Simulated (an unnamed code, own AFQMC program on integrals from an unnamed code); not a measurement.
**GeH₄+ (doublet): AFQMC on the coupled-cluster ladder at scale of all distances = 1.120, 6-31G**

Aim: compute GeH₄+ (doublet) with auxiliary-field quantum Monte Carlo on the same integrals as coupled cluster, and set the energies side by side.

The runs use the unnamed code, Gaussian basis, and an in-house AFQMC program on its integrals; all values are calculated; 6-31G, frozen cores.

The runs, in order: Full CI; PBE (unrestricted); r2SCAN (unrestricted); PBE0 (unrestricted); B3LYP (unrestricted); CCSD(T) on UHF; wB97M-V (unrestricted); B2PLYP (unrestricted); Full CI; Full CI (quartet); CCSDT(Q) on UHF; CCSDTQ on UHF; Phaseless AFQMC, CISD trial on UHF; Free-projection AFQMC, first-order trial on UHF.

8 further runs of the same task are left out: 1 for a known fault of the program, 7 that didn't finish.

## (1) What is computed

The geometry derives from a PBE0/def2-TZVP stationary point (not a proven minimum). All distances are scaled together. No spin-orbit coupling is included. The filled d shell of Ge may be among the frozen orbitals whatever the setting's name suggests; the logs give the count.

5 atoms, charge 1, spin multiplicity 2.

Atoms are counted from 1 here; the program's logs count them from 0.

Bond lengths: Ge1–H2 1.753 Å, Ge1–H3 1.753 Å, Ge1–H4 1.753 Å, Ge1–H5 1.753 Å. Angles: H2–Ge1–H3 97.5°, H2–Ge1–H4 97.5°, H2–Ge1–H5 137.7°, H3–Ge1–H4 137.7°, H3–Ge1–H5 97.5°, H4–Ge1–H5 97.5°.

As a file:

```xyz
5
GeH4
Ge    0.0000    0.0000    0.0000
H     0.6287    1.1580    1.1565
H    -0.6382   -1.1533    1.1560
H    -0.6263    1.1545   -1.1612
H     0.6359   -1.1593   -1.1513
```

## (2) Full CI

File in.yaml:

```yaml
crystal:
  periodic: [false, false, false]
  atoms:
    - {symbol: Ge, position_ang: [0.000000, 0.000000, 0.000000]}
    - {symbol: H, position_ang: [0.628660, 1.157996, 1.156502]}
    - {symbol: H, position_ang: [-0.638246, -1.153253, 1.155991]}
    - {symbol: H, position_ang: [-0.626331, 1.154515, -1.161236]}
    - {symbol: H, position_ang: [0.635917, -1.159259, -1.151257]}
basis:
  gaussian: {orbitals: 6-31G}
total_charge: 1
magnetization: {spin_polarized: false, initial_magnetization: 1}
correlation: {method: fci, electrons: outside_noble_gas}
```

The run is started by

```bash
dft run in.yaml --threads 1 --pin off --events-out ev --progress --plain --max-ram 16896MiB --backend cuda --devices 0, --max-vram 18GiB
```

Standard output:

```text
Functional definition: HF
  name "HF"
  cite "Fock, Z. Phys. 61, 126 (1930) doi:10.1007/BF01340294"
  parent pbe
  exchange = exact_x
  correlation = 0
656 factors; integrals over basis functions are off by at most 4.1e-8 eV
mean field evaluation 1: about -56514.0534 eV, gradient 6.2e0 eV
mean field evaluation 2: about -56514.0749 eV, gradient 6.3e0 eV
mean field evaluation 4: about -56514.3023 eV, gradient 7.5e-1 eV
mean field evaluation 8: about -56514.3032 eV, gradient 1.9e-4 eV
mean field evaluation 16: about -56514.2296 eV, gradient 4.8e-1 eV
mean field evaluation 32: about -56514.2992 eV, gradient 4.0e-1 eV
mean field -56514.30321999 eV, -2076.8623365642 hartree, gradient 2.4e-6 eV, S^2 0.750000; 2 other end points of the search recorded, 0 dependent functions left out
mean field evaluation 64: about -56514.5556 eV, gradient 3.9e-1 eV
14 core orbitals not correlated: weight in the atoms' cores, before any rotation towards them, 0.998 or more for the frozen orbitals, at most 0.001 for the correlated occupied ones
reference -56514.30321999 eV, -2076.8623365642 hartree; 4, 3 occupied and 19, 20 virtual orbitals, 656 factors
state -56517.33756093 eV, -2076.9738465367 hartree
Total energy: -56517.33756093 eV, -2076.9738465367 hartree
```

Run time: 17 s. Hardware: 1 × NVIDIA H100 80GB HBM3 with 1 thread of AMD EPYC 7R13 (Zen 3), shared host; peak host memory 1.5 GiB.

From the report: 3,921,185 determinants, symmetry A1.

## (3) PBE (unrestricted)

in.yaml, as its differences from that of step 2:

```diff
@@ -11,3 +11,4 @@
 total_charge: 1
-magnetization: {spin_polarized: false, initial_magnetization: 1}
-correlation: {method: fci, electrons: outside_noble_gas}
+magnetization: {spin_polarized: true, initial_magnetization: 1}
+hamiltonian: {xc: {name: PBE}}
+output: {orbitals: {seedname: orbitals}}
```

The run is started by

```bash
dft run in.yaml --threads 1 --pin off --events-out ev --progress --plain --max-ram 5632MiB --backend cpu
```

Standard output:

```text
Functional definition: PBE
  name "PBE"
  cite "Perdew, Burke & Ernzerhof, Phys. Rev. Lett. 77, 3865 (1996) doi:10.1103/PhysRevLett.77.3865"
  parent pbe
  parameter kappa = 0.804
  parameter beta = 0.06672455060314922
  exchange = pbe_x(kappa = kappa, mu = beta*pi^2/3)
  correlation = pbe_c(beta = beta)
378 factors; integrals over basis functions are off by at most 3.5e-4 eV
mean field evaluation 1: about -56551.9225 eV, gradient 6.1e0 eV
mean field evaluation 2: about -56552.0588 eV, gradient 4.4e0 eV
mean field evaluation 4: about -56552.2442 eV, gradient 3.0e-1 eV
mean field evaluation 8: about -56552.2381 eV, gradient 3.2e-3 eV
mean field evaluation 16: about -56550.0977 eV, gradient 4.9e0 eV
mean field -56552.23812943 eV, -2078.2564187728 hartree, gradient 1.4e-5 eV, S^2 0.754271; 0 other end points of the search recorded, 0 dependent functions left out
reference -56552.23816199 eV, -2078.2564199693 hartree; 18, 17 occupied and 19, 20 virtual orbitals, 378 factors
Total energy: -56552.23816199 eV, -2078.2564199693 hartree
```

Wall time 0.69 s (1 thread of AMD EPYC 7R13 (Zen 3), shared host); peak memory 1.5 GiB.

From the report: ⟨S²⟩ of the determinant 0.754 (pure doublet: 0.75).

## (4) r2SCAN (unrestricted)

in.yaml, as its differences from that of step 3:

```diff
@@ -12,3 +12,2 @@
 magnetization: {spin_polarized: true, initial_magnetization: 1}
-hamiltonian: {xc: {name: PBE}}
-output: {orbitals: {seedname: orbitals}}
+hamiltonian: {xc: {name: r2SCAN}}
```

Launched as before.

Standard output:

```text
Functional definition: r2SCAN
  name "r2SCAN"
  cite "Furness, Kaplan, Ning, Perdew & Sun, J. Phys. Chem. Lett. 11, 8208 (2020) doi:10.1021/acs.jpclett.0c02405"
  cite "Furness, Kaplan, Ning, Perdew & Sun, J. Phys. Chem. Lett. 11, 9248 (2020) doi:10.1021/acs.jpclett.0c03077"
  parent r2scan
  parameter k0 = 0.174
  parameter k1 = 0.065
  parameter a1 = 4.9479
  exchange = r2scan_x(k0 = k0, k1 = k1, a1 = a1)
  correlation = r2scan_c
378 factors; integrals over basis functions are off by at most 3.5e-4 eV
mean field evaluation 1: about -56560.0610 eV, gradient 4.7e0 eV
mean field evaluation 2: about -56560.1743 eV, gradient 3.7e0 eV
mean field evaluation 4: about -56560.2883 eV, gradient 2.9e-1 eV
mean field evaluation 8: about -56560.2870 eV, gradient 5.5e-3 eV
mean field -56560.28704574 eV, -2078.5522109914 hartree, gradient 1.8e-5 eV, S^2 0.761617; 0 other end points of the search recorded, 0 dependent functions left out
reference -56560.28705567 eV, -2078.5522113565 hartree; 18, 17 occupied and 19, 20 virtual orbitals, 378 factors
Total energy: -56560.28705567 eV, -2078.5522113565 hartree
```

Wall time 1.4 s (1 thread of AMD EPYC 7R13 (Zen 3), shared host); peak memory 1.5 GiB.

From the report: ⟨S²⟩ of the determinant 0.762 (pure doublet: 0.75).

## (5) PBE0 (unrestricted)

in.yaml, as its differences from that of step 4:

```diff
@@ -12,2 +12,3 @@
 magnetization: {spin_polarized: true, initial_magnetization: 1}
-hamiltonian: {xc: {name: r2SCAN}}
+hamiltonian: {xc: {name: PBE0}}
+output: {orbitals: {seedname: orbitals}}
```

Same command.

Standard output:

```text
Functional definition: PBE0
  name "PBE0"
  cite "Adamo & Barone, J. Chem. Phys. 110, 6158 (1999) doi:10.1063/1.478522"
  cite "Perdew, Burke & Ernzerhof, Phys. Rev. Lett. 77, 3865 (1996) doi:10.1103/PhysRevLett.77.3865"
  parent pbe
  parameter a = 0.25
  parameter kappa = 0.804
  parameter beta = 0.06672455060314922
  exchange = (1 - a)*pbe_x(kappa = kappa, mu = beta*pi^2/3) + a*exact_x
  correlation = pbe_c(beta = beta)
378 factors; integrals over basis functions are off by at most 3.5e-4 eV
mean field evaluation 1: about -56553.4343 eV, gradient 4.0e0 eV
mean field evaluation 2: about -56553.5470 eV, gradient 2.6e0 eV
mean field evaluation 4: about -56553.5988 eV, gradient 2.4e-1 eV
mean field evaluation 8: about -56553.6136 eV, gradient 3.2e-2 eV
mean field evaluation 16: about -56553.6136 eV, gradient 1.8e-5 eV
mean field -56553.61361375 eV, -2078.3069668894 hartree, gradient 1.0e-5 eV, S^2 0.761239; 0 other end points of the search recorded, 0 dependent functions left out
reference -56553.61363792 eV, -2078.3069677774 hartree; 18, 17 occupied and 19, 20 virtual orbitals, 378 factors
Total energy: -56553.61363792 eV, -2078.3069677774 hartree
```

Run time: 0.9 s. Hardware: 1 thread of AMD EPYC 7R13 (Zen 3), shared host; peak memory 1.5 GiB.

From the report: ⟨S²⟩ of the determinant 0.761 (pure doublet: 0.75).

## (6) B3LYP (unrestricted)

in.yaml, as its differences from that of step 5:

```diff
@@ -12,3 +12,2 @@
 magnetization: {spin_polarized: true, initial_magnetization: 1}
-hamiltonian: {xc: {name: PBE0}}
-output: {orbitals: {seedname: orbitals}}
+hamiltonian: {xc: {name: B3LYP}}
```

Launched as before.

Standard output, shortened:

```text
Functional definition: B3LYP
  name "B3LYP"
  cite "Stephens, Devlin, Chabalowski & Frisch, J. Phys. Chem. 98, 11623 (1994) doi:10.1021/j100096a001"
  cite "Becke, Phys. Rev. A 38, 3098 (1988) doi:10.1103/PhysRevA.38.3098"
  cite "Lee, Yang & Parr, Phys. Rev. B 37, 785 (1988) doi:10.1103/PhysRevB.37.785"
  cite "Vosko, Wilk & Nusair, Can. J. Phys. 58, 1200 (1980) doi:10.1139/p80-159"
[...]
378 factors; integrals over basis functions are off by at most 3.5e-4 eV
[...]
mean field -56562.38467955 eV, -2078.6292976121 hartree, gradient 1.1e-5 eV, S^2 0.760891; 0 other end points of the search recorded, 0 dependent functions left out
reference -56562.38488439 eV, -2078.6293051399 hartree; 18, 17 occupied and 19, 20 virtual orbitals, 378 factors
Total energy: -56562.38488439 eV, -2078.6293051399 hartree
```

It took 0.9 s on 1 thread of AMD EPYC 7R13 (Zen 3), shared host; peak memory 1.5 GiB.

From the report: ⟨S²⟩ of the determinant 0.761 (pure doublet: 0.75).

## (7) CCSD(T) on UHF

in.yaml, as its differences from that of step 6:

```diff
@@ -12,2 +12,2 @@
 magnetization: {spin_polarized: true, initial_magnetization: 1}
-hamiltonian: {xc: {name: B3LYP}}
+correlation: {method: ccsd_t, electrons: outside_noble_gas, hamiltonian_folder: ham}
```

The run is started by

```bash
dft run in.yaml --threads 1 --pin off --events-out ev --progress --plain --max-ram 16896MiB --backend cuda --devices 0, --max-vram 18GiB
```

Standard output, shortened:

```text
Functional definition: HF
  name "HF"
  cite "Fock, Z. Phys. 61, 126 (1930) doi:10.1007/BF01340294"
  parent pbe
[...]
378 factors; integrals over basis functions are off by at most 3.5e-4 eV
[...]
mean field -56514.59483260 eV, -2076.8730531298 hartree, gradient 2.3e-6 eV, S^2 0.834719; 4 other end points of the search recorded, 0 dependent functions left out
determinant -56514.59483260 eV, -2076.8730531298 hartree, with singles and doubles -56517.22736874 eV, -2076.9697970485 hartree
determinant -56513.22449573 eV, -2076.8226941786 hartree, with singles and doubles -56515.64982487 eV, -2076.9118233808 hartree
14 core orbitals not correlated: weight in the atoms' cores, before any rotation towards them, 0.998 or more for the frozen orbitals, at most 0.001 for the correlated occupied ones
reference -56514.59483260 eV, -2076.8730531298 hartree; 4, 3 occupied and 19, 20 virtual orbitals, 378 factors
second order -1.64850991 eV of doubles, -0.00000000 eV of singles
cycle   1  -2.63162523 eV  change   -7.0e-2 eV  update   1.3e-2
[...]
cycle   8  -2.64249800 eV  change   -1.0e-6 eV  update   4.5e-6
perturbative correction -0.06412030 eV, -0.0023563777 hartree
Total energy: -56517.30145090 eV, -2076.9725195178 hartree
```

Wall time 6.5 s (1 × NVIDIA H100 80GB HBM3 with 1 thread of AMD EPYC 7R13 (Zen 3), shared host); peak host memory 1.5 GiB.

From the report: ⟨S²⟩ of the determinant 0.835 (pure doublet: 0.75); correlation -2.7066 eV; T1 0.034; largest double amplitude 0.10.

This run also writes the integrals to the folder ham.

## (8) wB97M-V (unrestricted)

in.yaml, as its differences from that of step 7:

```diff
@@ -12,2 +12,3 @@
 magnetization: {spin_polarized: true, initial_magnetization: 1}
-correlation: {method: ccsd_t, electrons: outside_noble_gas, hamiltonian_folder: ham}
+hamiltonian: {xc: {name: wB97M-V}}
+output: {orbitals: {seedname: orbitals}}
```

The run is started by

```bash
dft run in.yaml --threads 1 --pin off --events-out ev --progress --plain --max-ram 5632MiB --backend cpu
```

Standard output, shortened:

```text
Functional definition: wB97M-V
  name "wB97M-V"
  cite "Mardirossian & Head-Gordon, J. Chem. Phys. 144, 214110 (2016) doi:10.1063/1.4952647"
  cite "Becke, J. Chem. Phys. 107, 8554 (1997) doi:10.1063/1.475007"
  cite "Vydrov & Van Voorhis, J. Chem. Phys. 133, 244103 (2010) doi:10.1063/1.3521275"
  # Of w^i u^j: cxij and so on, Table III.
[...]
  gx(w, u) = 1 - cx + cx01*u + cx10*w
  gss(w, u) = css00 + css04*u^4 + css10*w + css20*w^2 + css43*w^4*u^3
  gos(w, u) = cos00 + cos10*w + (cos20 + cos21*u)*w^2 + (cos60 + cos61*u)*w^6
[...]
      + integral(e_c_pw_mod_opposite_spin*gos(b97_w_opposite, b97_u_opposite)) + vv10(b, c)
378 factors; integrals over basis functions are off by at most 3.5e-4 eV
116 factors; integrals over basis functions are off by at most 3.0e-5 eV
[...]
mean field -56557.01596657 eV, -2078.4320010493 hartree, gradient 7.9e-6 eV, S^2 0.763264; 1 other end points of the search recorded, 0 dependent functions left out
reference -56557.01600360 eV, -2078.4320024099 hartree; 18, 17 occupied and 19, 20 virtual orbitals, 378 factors
Total energy: -56557.01600360 eV, -2078.4320024099 hartree
```

Wall time 3.5 s (1 thread of AMD EPYC 7R13 (Zen 3), shared host); peak memory 1.5 GiB.

From the report: ⟨S²⟩ of the determinant 0.763 (pure doublet: 0.75).

## (9) B2PLYP (unrestricted)

in.yaml, as its differences from that of step 8:

```diff
@@ -12,3 +12,3 @@
 magnetization: {spin_polarized: true, initial_magnetization: 1}
-hamiltonian: {xc: {name: wB97M-V}}
-output: {orbitals: {seedname: orbitals}}
+hamiltonian: {xc: {name: B2PLYP}}
+correlation: {electrons: outside_noble_gas}
```

Launched as before.

Standard output, shortened:

```text
Functional definition: B2PLYP
  name "B2PLYP"
  cite "Grimme, J. Chem. Phys. 124, 034108 (2006) doi:10.1063/1.2148954"
  cite "Becke, Phys. Rev. A 38, 3098 (1988) doi:10.1103/PhysRevA.38.3098"
  cite "Lee, Yang & Parr, Phys. Rev. B 37, 785 (1988) doi:10.1103/PhysRevB.37.785"
[...]
378 factors; integrals over basis functions are off by at most 3.5e-4 eV
[...]
mean field -56548.23085803 eV, -2078.1091542650 hartree, gradient 2.0e-6 eV, S^2 0.779768; 2 other end points of the search recorded, 0 dependent functions left out
14 core orbitals not correlated: weight in the atoms' cores, before any rotation towards them, 0.998 or more for the frozen orbitals, at most 0.001 for the correlated occupied ones
reference -56548.23098897 eV, -2078.1091590769 hartree; 4, 3 occupied and 19, 20 virtual orbitals, 378 factors
second order -2.35415713 eV of doubles, -0.00000000 eV of singles
Total energy: -56548.86661139 eV, -2078.1325177702 hartree
```

Wall time 1 s (1 thread of AMD EPYC 7R13 (Zen 3), shared host); peak memory 1.5 GiB.

From the report: ⟨S²⟩ of the determinant 0.780 (pure doublet: 0.75).

## (10) Full CI

File in.yaml:

```yaml
hamiltonian:
  integrals:
    folder: ../ham
correlation: {method: fci}
```

The run is started by

```bash
dft run in.yaml --threads 1 --pin off --events-out ev --progress --plain --max-ram 16896MiB --backend cuda --devices 0, --max-vram 18GiB
```

Standard output:

```text
Functional definition: HF
  name "HF"
  cite "Fock, Z. Phys. 61, 126 (1930) doi:10.1007/BF01340294"
  parent pbe
  exchange = exact_x
  correlation = 0
reference -56514.59483260 eV, -2076.8730531298 hartree; 4, 3 occupied and 19, 20 virtual orbitals, 378 factors
state -56517.33772221 eV, -2076.9738524636 hartree
Total energy: -56517.33772221 eV, -2076.9738524636 hartree
```

Run time: 8 s. Hardware: 1 × NVIDIA H100 80GB HBM3 with 1 thread of AMD EPYC 7R13 (Zen 3), shared host; peak host memory 1.5 GiB.

From the report: 15,682,205 determinants.

## (11) Full CI (quartet)

File in.yaml:

```yaml
crystal:
  periodic: [false, false, false]
  atoms:
    - {symbol: Ge, position_ang: [0.000000, 0.000000, 0.000000]}
    - {symbol: H, position_ang: [0.628660, 1.157996, 1.156502]}
    - {symbol: H, position_ang: [-0.638246, -1.153253, 1.155991]}
    - {symbol: H, position_ang: [-0.626331, 1.154515, -1.161236]}
    - {symbol: H, position_ang: [0.635917, -1.159259, -1.151257]}
basis:
  gaussian: {orbitals: 6-31G}
total_charge: 1
magnetization: {spin_polarized: false, initial_magnetization: 3}
correlation: {method: fci, electrons: outside_noble_gas}
```

The command is unchanged.

Standard output, shortened:

```text
Functional definition: HF
  name "HF"
  cite "Fock, Z. Phys. 61, 126 (1930) doi:10.1007/BF01340294"
  parent pbe
[...]
656 factors; integrals over basis functions are off by at most 4.1e-8 eV
[...]
mean field -56510.28128574 eV, -2076.7145332066 hartree, gradient 1.2e-6 eV, S^2 3.750000; 4 other end points of the search recorded, 0 dependent functions left out
[...]
14 core orbitals not correlated: weight in the atoms' cores, before any rotation towards them, 0.999 or more for the frozen orbitals, at most 0.001 for the correlated occupied ones
reference -56510.28128574 eV, -2076.7145332066 hartree; 5, 2 occupied and 18, 21 virtual orbitals, 656 factors
state -56512.16155135 eV, -2076.7836316932 hartree
Total energy: -56512.16155135 eV, -2076.7836316932 hartree
```

It took 23 s on 1 × NVIDIA H100 80GB HBM3 with 1 thread of AMD EPYC 7R13 (Zen 3), shared host; peak host memory 1.5 GiB.

From the report: 2,128,518 determinants, symmetry B1.

## (12) CCSDT(Q) on UHF

in.yaml, as its differences from that of step 11:

```diff
@@ -11,3 +11,3 @@
 total_charge: 1
-magnetization: {spin_polarized: false, initial_magnetization: 3}
-correlation: {method: fci, electrons: outside_noble_gas}
+magnetization: {spin_polarized: true, initial_magnetization: 1}
+correlation: {method: ccsdt_q, electrons: outside_noble_gas}
```

Launched as before.

Standard output, shortened:

```text
Functional definition: HF
  name "HF"
  cite "Fock, Z. Phys. 61, 126 (1930) doi:10.1007/BF01340294"
  parent pbe
[...]
656 factors; integrals over basis functions are off by at most 4.1e-8 eV
[...]
mean field -56514.59512480 eV, -2076.8730638679 hartree, gradient 5.3e-6 eV, S^2 0.834721; 6 other end points of the search recorded, 0 dependent functions left out
determinant -56514.59512480 eV, -2076.8730638679 hartree, with singles and doubles -56517.22772355 eV, -2076.9698100875 hartree
determinant -56513.22480657 eV, -2076.8227056019 hartree, with singles and doubles -56515.65016451 eV, -2076.9118358622 hartree
14 core orbitals not correlated: weight in the atoms' cores, before any rotation towards them, 0.998 or more for the frozen orbitals, at most 0.001 for the correlated occupied ones
reference -56514.59512480 eV, -2076.8730638679 hartree; 4, 3 occupied and 19, 20 virtual orbitals, 656 factors
second order -1.64857687 eV of doubles, -0.00000000 eV of singles
cycle   1  -2.15046687 eV  change   -5.0e-1 eV  update   8.4e-2
[...]
cycle  14  -2.73992453 eV  change   -5.6e-7 eV  update   3.1e-7
perturbative correction -0.00214013 eV, -0.0000786482 hartree
Total energy: -56517.33718945 eV, -2076.9738328854 hartree
```

Run time: 11 s. Hardware: 1 × NVIDIA H100 80GB HBM3 with 1 thread of AMD EPYC 7R13 (Zen 3), shared host; peak host memory 1.5 GiB.

From the report: ⟨S²⟩ of the determinant 0.835 (pure doublet: 0.75); correlation -2.7421 eV; T1 0.035; largest double amplitude 0.11.

## (13) CCSDTQ on UHF

in.yaml, as its differences from that of step 12:

```diff
@@ -12,2 +12,2 @@
 magnetization: {spin_polarized: true, initial_magnetization: 1}
-correlation: {method: ccsdt_q, electrons: outside_noble_gas}
+correlation: {method: ccsdtq, electrons: outside_noble_gas}
```

The command is unchanged.

Standard output, shortened:

```text
Functional definition: HF
  name "HF"
  cite "Fock, Z. Phys. 61, 126 (1930) doi:10.1007/BF01340294"
  parent pbe
[...]
656 factors; integrals over basis functions are off by at most 4.1e-8 eV
[...]
mean field -56514.59512480 eV, -2076.8730638679 hartree, gradient 5.3e-6 eV, S^2 0.834721; 6 other end points of the search recorded, 0 dependent functions left out
determinant -56514.59512480 eV, -2076.8730638679 hartree, with singles and doubles -56517.22772355 eV, -2076.9698100875 hartree
determinant -56513.22480657 eV, -2076.8227056019 hartree, with singles and doubles -56515.65016451 eV, -2076.9118358622 hartree
14 core orbitals not correlated: weight in the atoms' cores, before any rotation towards them, 0.998 or more for the frozen orbitals, at most 0.001 for the correlated occupied ones
reference -56514.59512480 eV, -2076.8730638679 hartree; 4, 3 occupied and 19, 20 virtual orbitals, 656 factors
second order -1.64857687 eV of doubles, -0.00000000 eV of singles
cycle   1  -2.15046687 eV  change   -5.0e-1 eV  update   8.4e-2
[...]
cycle  14  -2.74286983 eV  change   -5.4e-7 eV  update   4.9e-7
Total energy: -56517.33799462 eV, -2076.9738624748 hartree
```

Wall time 19 s (1 × NVIDIA H100 80GB HBM3 with 1 thread of AMD EPYC 7R13 (Zen 3), shared host); peak host memory 1.5 GiB.

From the report: ⟨S²⟩ of the determinant 0.835 (pure doublet: 0.75); correlation -2.7429 eV; T1 0.035; largest double amplitude 0.11.

[end of part 1 of 2]
